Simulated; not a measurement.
# BaAlSiH: a listed cell, distorted in several ways

A set of self-consistent runs on BaAlSiH under further strains and shifts, swapped elements, distortions that keep the symmetry, to map its energy surface near the listed cell.

Program: an electronic-structure code. Level of theory: DFT PBE, scalar-relativistic, plane waves, PAW. These are calculated values, not measurements.

### Step 1. The starting structure

The structure is trigonal, space group P3m1 (No. 156). The conventional cell has a = 4.334 Å, b = 4.334 Å, c = 5.263 Å, α = 90.00°, β = 90.00°, γ = 120.00°. Ba (site symmetry 3m) is surrounded by 3 H at 2.60 Å. Around Al (site symmetry 3m) lie 1 H at 1.74 Å. Si (site symmetry 3m) is surrounded by 3 Al at 2.54 Å. H (site symmetry 3m) is surrounded by 1 Al at 1.74 Å.

As a file:

```
Ba Al Si H
1.0
     4.33423    0.00000    0.00000
    -2.16711    3.75355    0.00000
     0.00000    0.00000    5.26255
Ba Al Si H
1 1 1 1
Direct
  0.00000 0.00000 0.00044
  0.66667 0.33333 0.46525
  0.33333 0.66667 0.54231
  0.66667 0.33333 0.13491
```

The structure comes from the Materials Project (structure only).

### Step 2. A change within the space group

Against the listed cell: strain xx, yy, zz, yz, xz, xy = -4.2, -4.2, -2.7, +0.0, +0.0, +0.0 %; atoms moved by 0.06 Å root mean square, at most 0.09 Å.

input.yaml reads:

```yaml
crystal:
  lattice:
    - [4.1508030117, 0.0, 0.0]
    - [-2.0754015059, 3.5947008542, 0.0]
    - [0.0, 0.0, 5.1187790794]
  atoms:
    - { symbol: Ba, position: [0.0, 0.0, 0.0143948422] }
    - { symbol: Al, position: [0.66666667, 0.33333333, 0.4476606936] }
    - { symbol: Si, position: [0.33333333, 0.66666667, 0.5419748154] }
    - { symbol: H, position: [0.66666667, 0.33333333, 0.1388706488] }
basis:
  ecutwfc: 420
kpoints:
  mp_grid: { grid: [9, 9, 8] }
hamiltonian:
  xc: pbe
scf:
  occupations: { method: gaussian, width: 0.05 }
output:
  forces: true
  stress: true
  eigenvalues: true
```

Launch:

```
$ dft run input.yaml --threads 1 --pin off --max-ram 1331MiB --backend cpu --events-out ev --progress --plain --runs-dir out
```

Output, shortened:

```text
Warning: RAYON_NUM_THREADS=1 ignored (pool sized by the plan → 1); use --threads N
[...]
Pseudopotentials: kind: paw
Pseudopotential: Ba, paw, valence charge 10, recommended cutoff 420 eV (normal), Ba.paw
Pseudopotential: Al, paw, valence charge 3, recommended cutoff 420 eV (normal), Al.paw
Pseudopotential: Si, paw, valence charge 4, recommended cutoff 420 eV (normal), Si.paw
Pseudopotential: H, paw, valence charge 1, recommended cutoff 420 eV (normal), H.paw
Functional definition: PBE
[...]
Crystal: 4 atoms, lattice volume = 76.377 Å³
Basis set: ecut = 420 eV, 1475 PW (Γ), exchange–correlation on 60×60×72 points (8 copies of the dense FFT grid, shifted against one another)
Bands: 13, of which v1, the nominal top of the filled ones, is band 9 counted from 1 (8 counted from 0)
Symmetry: 6 space group operations
Space group: P3m1 (ITA 156), of the structure as read, at distance tolerance 4.2e-5 Å
k-points: 81 of 648 (time reversal used)
[...]
SCF iter   1: F=—  HF=-7140.242380 eV  |F-HF|=—  |Δ(HF+E_count)|=         —  Δρ=2.17e-3  dr2=4.05e-3  ethr=1.77e-3  ⟨swp⟩=7.4  Hψ=7948  notcnv=0
[...]
SCF iter   7: F=-7140.241650 eV  HF=-7140.241650 eV  |F-HF|=5.99e-9  |Δ(HF+E_count)|=   2.34e-8  Δρ=2.56e-6  dr2=8.92e-9  ethr=5.56e-10  ⟨swp⟩=4.6  Hψ=4254  notcnv=0
[...]
SCF converged after 7 iterations
Free energy (F): -7140.241650 eV
[...]
E sigma→0 (E₀):  -7140.241650 eV
Fermi energy:    8.409367 eV
[...]
--- Forces (eV/Å), atoms counted from 1 ---
  atom   1  Ba    -0.00000000     0.00000000    -0.58896888
  atom   2  Al     0.00000000     0.00000000     1.63097958
  atom   3  Si     0.00000000    -0.00000000     0.13071748
  atom   4  H     -0.00000000     0.00000000    -1.17270508
[...]
--- Stress (GPa, compression-positive) ---
        8.486336      -0.000000       0.000000
        0.000000       8.486336      -0.000000
        0.000000      -0.000000       7.674077
  P = ⅓ Tr σ = 8.2156 GPa (82.156 kbar)
--- Band table (eV; the first three rows and the last of 81) ---
  k-point 0: bands = ["-19.1117", "-4.6149", "-4.0768", "-4.0768", "-1.1205", "3.3791", "7.3266", "7.5768", "7.5768", "9.6457", "11.1580", "11.1580", "12.3761"]
[...]
```

Wall time 8.4 s (1 thread of an Arm CPU, shared host); peak memory 0.4 GiB.

### Step 3. Variant: ecutrho_ratio 12

Edit input.yaml of step 2 so:

```diff
@@ -12,2 +12,3 @@
   ecutwfc: 420
+  ecutrho_ratio: 12
 kpoints:
@@ -20,3 +21,3 @@
   forces: true
+  eigenvalues: true
   stress: true
-  eigenvalues: true
```

Launch:

```
$ dft run input.yaml --threads 1 --pin off --max-ram 1331MiB --backend cpu --events-out ev --progress --plain --runs-dir out
```

Output, shortened:

```text
Warning: RAYON_NUM_THREADS=1 ignored (pool sized by the plan → 1); use --threads N
[...]
Pseudopotentials: kind: paw
Pseudopotential: Ba, paw, valence charge 10, recommended cutoff 420 eV (normal), Ba.paw
Pseudopotential: Al, paw, valence charge 3, recommended cutoff 420 eV (normal), Al.paw
Pseudopotential: Si, paw, valence charge 4, recommended cutoff 420 eV (normal), Si.paw
Pseudopotential: H, paw, valence charge 1, recommended cutoff 420 eV (normal), H.paw
Functional definition: PBE
[...]
Crystal: 4 atoms, lattice volume = 76.377 Å³
Basis set: ecut = 420 eV, 1475 PW (Γ), exchange–correlation on 100×100×120 points (8 copies of the dense FFT grid, shifted against one another)
Bands: 13, of which v1, the nominal top of the filled ones, is band 9 counted from 1 (8 counted from 0)
Symmetry: 6 space group operations
Space group: P3m1 (ITA 156), of the structure as read, at distance tolerance 4.2e-5 Å
[...]
SCF iter   7: F=-7140.241649 eV  HF=-7140.241649 eV  |F-HF|=6.36e-9  |Δ(HF+E_count)|=   2.14e-8  Δρ=2.58e-6  dr2=9.33e-9  ethr=5.56e-10  ⟨swp⟩=4.6  Hψ=4204  notcnv=0
[...]
SCF converged after 7 iterations
Free energy (F): -7140.241649 eV
[...]
E sigma→0 (E₀):  -7140.241649 eV
Fermi energy:    8.409368 eV
[...]
--- Forces (eV/Å), atoms counted from 1 ---
  atom   1  Ba    -0.00000000     0.00000000    -0.58896781
  atom   2  Al     0.00000000    -0.00000000     1.63099124
  atom   3  Si    -0.00000000    -0.00000000     0.13071813
  atom   4  H     -0.00000000     0.00000000    -1.17270653
[...]
--- Stress (GPa, compression-positive) ---
        8.486347       0.000000       0.000000
       -0.000000       8.486347      -0.000000
        0.000000      -0.000000       7.674090
  P = ⅓ Tr σ = 8.2156 GPa (82.156 kbar)
--- Band table (eV; the first three rows and the last of 81) ---
  k-point 0: bands = ["-19.1117", "-4.6149", "-4.0768", "-4.0768", "-1.1205", "3.3791", "7.3266", "7.5768", "7.5768", "9.6457", "11.1580", "11.1580", "12.3761"]
[...]
```

Run time: 10 s. Hardware: 1 thread of an Arm CPU, shared host; peak memory 0.52 GiB.

| run | ending | energy change | pressure (GPa) | gap (eV) | force (eV/Å) | cycles | time |
| --- | --- | --- | --- | --- | --- | --- | --- |
| step 2 | converged | 0 | 8.2 | 0.91 | 1.63 | 7 | 8.4 s |
| variant | converged | 0.0 meV/atom | 8.2 | 0.91 | 1.63 | 7 | 10 s |

Changing the numerical grids hardly moves the energy: 0.0 meV/atom.

### Step 4. A change within the space group

The change: strain xx, yy, zz, yz, xz, xy = +6.9, +6.9, +0.9, +0.0, +0.0, +0.0 %; atoms moved by 0.15 Å root mean square, at most 0.21 Å.

input.yaml reads:

```yaml
crystal:
  lattice:
    - [4.6353696485, 0.0, 0.0]
    - [-2.3176848243, 4.0143478715, 0.0]
    - [0.0, 0.0, 5.312440993]
  atoms:
    - { symbol: Ba, position: [0.0, 0.0, -0.0115746243] }
    - { symbol: Al, position: [0.66666667, 0.33333333, 0.4735755241] }
    - { symbol: Si, position: [0.33333333, 0.66666667, 0.5830674581] }
    - { symbol: H, position: [0.66666667, 0.33333333, 0.097832642] }
basis:
  ecutwfc: 420
kpoints:
  mp_grid: { grid: [9, 9, 8] }
hamiltonian:
  xc: pbe
scf:
  occupations: { method: gaussian, width: 0.05 }
output:
  forces: true
  stress: true
  eigenvalues: true
```

Launch:

```
$ dft run input.yaml --threads 1 --pin off --max-ram 1331MiB --backend cpu --events-out ev --progress --plain --runs-dir out
```

Output, shortened:

```text
Warning: RAYON_NUM_THREADS=1 ignored (pool sized by the plan → 1); use --threads N
[...]
Pseudopotentials: kind: paw
Pseudopotential: Ba, paw, valence charge 10, recommended cutoff 420 eV (normal), Ba.paw
Pseudopotential: Al, paw, valence charge 3, recommended cutoff 420 eV (normal), Al.paw
Pseudopotential: Si, paw, valence charge 4, recommended cutoff 420 eV (normal), Si.paw
Pseudopotential: H, paw, valence charge 1, recommended cutoff 420 eV (normal), H.paw
Functional definition: PBE
[...]
Crystal: 4 atoms, lattice volume = 98.854 Å³
Basis set: ecut = 420 eV, 1907 PW (Γ), exchange–correlation on 64×64×72 points (8 copies of the dense FFT grid, shifted against one another)
Bands: 13, of which v1, the nominal top of the filled ones, is band 9 counted from 1 (8 counted from 0)
Symmetry: 6 space group operations
Space group: P3m1 (ITA 156), of the structure as read, at distance tolerance 4.6e-5 Å
[...]
SCF iter   6: F=-7140.001527 eV  HF=-7140.001527 eV  |F-HF|=3.60e-10  |Δ(HF+E_count)|=   1.87e-7  Δρ=2.84e-6  dr2=1.44e-8  ethr=5.56e-10  ⟨swp⟩=5.5  Hψ=5528  notcnv=0
[...]
SCF converged after 6 iterations
Free energy (F): -7140.001527 eV
[...]
E sigma→0 (E₀):  -7140.001527 eV
Fermi energy:    5.855479 eV
[...]
--- Forces (eV/Å), atoms counted from 1 ---
  atom   1  Ba    -0.00000000     0.00000000     0.29066648
  atom   2  Al     0.00000000     0.00000000    -0.59766578
  atom   3  Si    -0.00000000    -0.00000000    -0.51819260
  atom   4  H     -0.00000000     0.00000000     0.82520662
[...]
--- Stress (GPa, compression-positive) ---
       -7.239231       0.000000       0.000000
        0.000000      -7.239231      -0.000000
        0.000000      -0.000000      -4.638997
  P = ⅓ Tr σ = -6.3725 GPa (-63.725 kbar)
--- Band table (eV; the first three rows and the last of 81) ---
  k-point 0: bands = ["-21.9349", "-7.2502", "-7.0128", "-7.0128", "-2.4824", "1.9253", "4.4883", "4.9878", "4.9878", "6.3887", "8.3024", "8.3024", "9.4704"]
[...]
```

Wall time 11 s (1 thread of an Arm CPU, shared host); peak memory 0.38 GiB.

### Step 5. Changing settings: scf.algorithm direct_min

Edit input.yaml of step 4 so:

```diff
@@ -18,5 +18,6 @@
   occupations: { method: gaussian, width: 0.05 }
+  algorithm: direct_min
 output:
   forces: true
+  eigenvalues: true
   stress: true
-  eigenvalues: true
```

Launch:

```
$ dft run input.yaml --threads 1 --pin off --max-ram 1331MiB --backend cpu --events-out ev --progress --plain --runs-dir out
```

Output, shortened:

```text
Warning: RAYON_NUM_THREADS=1 ignored (pool sized by the plan → 1); use --threads N
[...]
Pseudopotentials: kind: paw
Pseudopotential: Ba, paw, valence charge 10, recommended cutoff 420 eV (normal), Ba.paw
Pseudopotential: Al, paw, valence charge 3, recommended cutoff 420 eV (normal), Al.paw
Pseudopotential: Si, paw, valence charge 4, recommended cutoff 420 eV (normal), Si.paw
Pseudopotential: H, paw, valence charge 1, recommended cutoff 420 eV (normal), H.paw
Functional definition: PBE
[...]
Crystal: 4 atoms, lattice volume = 98.854 Å³
Basis set: ecut = 420 eV, 1907 PW (Γ), exchange–correlation on 64×64×72 points (8 copies of the dense FFT grid, shifted against one another)
Bands: 13, of which v1, the nominal top of the filled ones, is band 9 counted from 1 (8 counted from 0)
Symmetry: 6 space group operations
Space group: P3m1 (ITA 156), of the structure as read, at distance tolerance 4.6e-5 Å
[...]
SCF converged after 6 iterations
Stability not checked: this state was not tested for a lower state beside it, because a direct minimisation reached the state, and no test of it is asked (direct_minimisation; see scf.lower_state_search)
Free energy (F): -7140.001527 eV
[...]
E sigma→0 (E₀):  -7140.001527 eV
Fermi energy:    5.855444 eV
[...]
--- Forces (eV/Å), atoms counted from 1 ---
  atom   1  Ba    -0.00000000     0.00000000     0.29065026
  atom   2  Al     0.00000000     0.00000000    -0.59768590
  atom   3  Si    -0.00000000    -0.00000000    -0.51821443
  atom   4  H     -0.00000000     0.00000000     0.82522247
[...]
--- Stress (GPa, compression-positive) ---
       -7.239237       0.000000       0.000000
        0.000000      -7.239237      -0.000000
        0.000000      -0.000000      -4.638953
  P = ⅓ Tr σ = -6.3725 GPa (-63.725 kbar)
--- Band table (eV; the first three rows and the last of 81) ---
  k-point 0: bands = ["-21.9349", "-7.2501", "-7.0128", "-7.0128", "-2.4825", "1.9252", "4.4883", "4.9878", "4.9878", "6.3887", "8.3024", "8.3024", "9.4704"]
[...]
```

It took 28 s on 1 thread of an Arm CPU, shared host; peak memory 0.42 GiB.

| run | ending | energy change | pressure (GPa) | gap (eV) | force (eV/Å) | cycles | time |
| --- | --- | --- | --- | --- | --- | --- | --- |
| step 4 | converged | 0 | -6.4 | 0.37 | 0.83 | 6 | 11 s |
| variant | converged | 0.0 meV/atom | -6.4 | 0.37 | 0.83 | 6 | 28 s |

Energy and cycle count are those of the reference, so the change (solver) left the result and the number of cycles as they were. Cost: 28 s against 11 s.

[end of part 1 of 2]
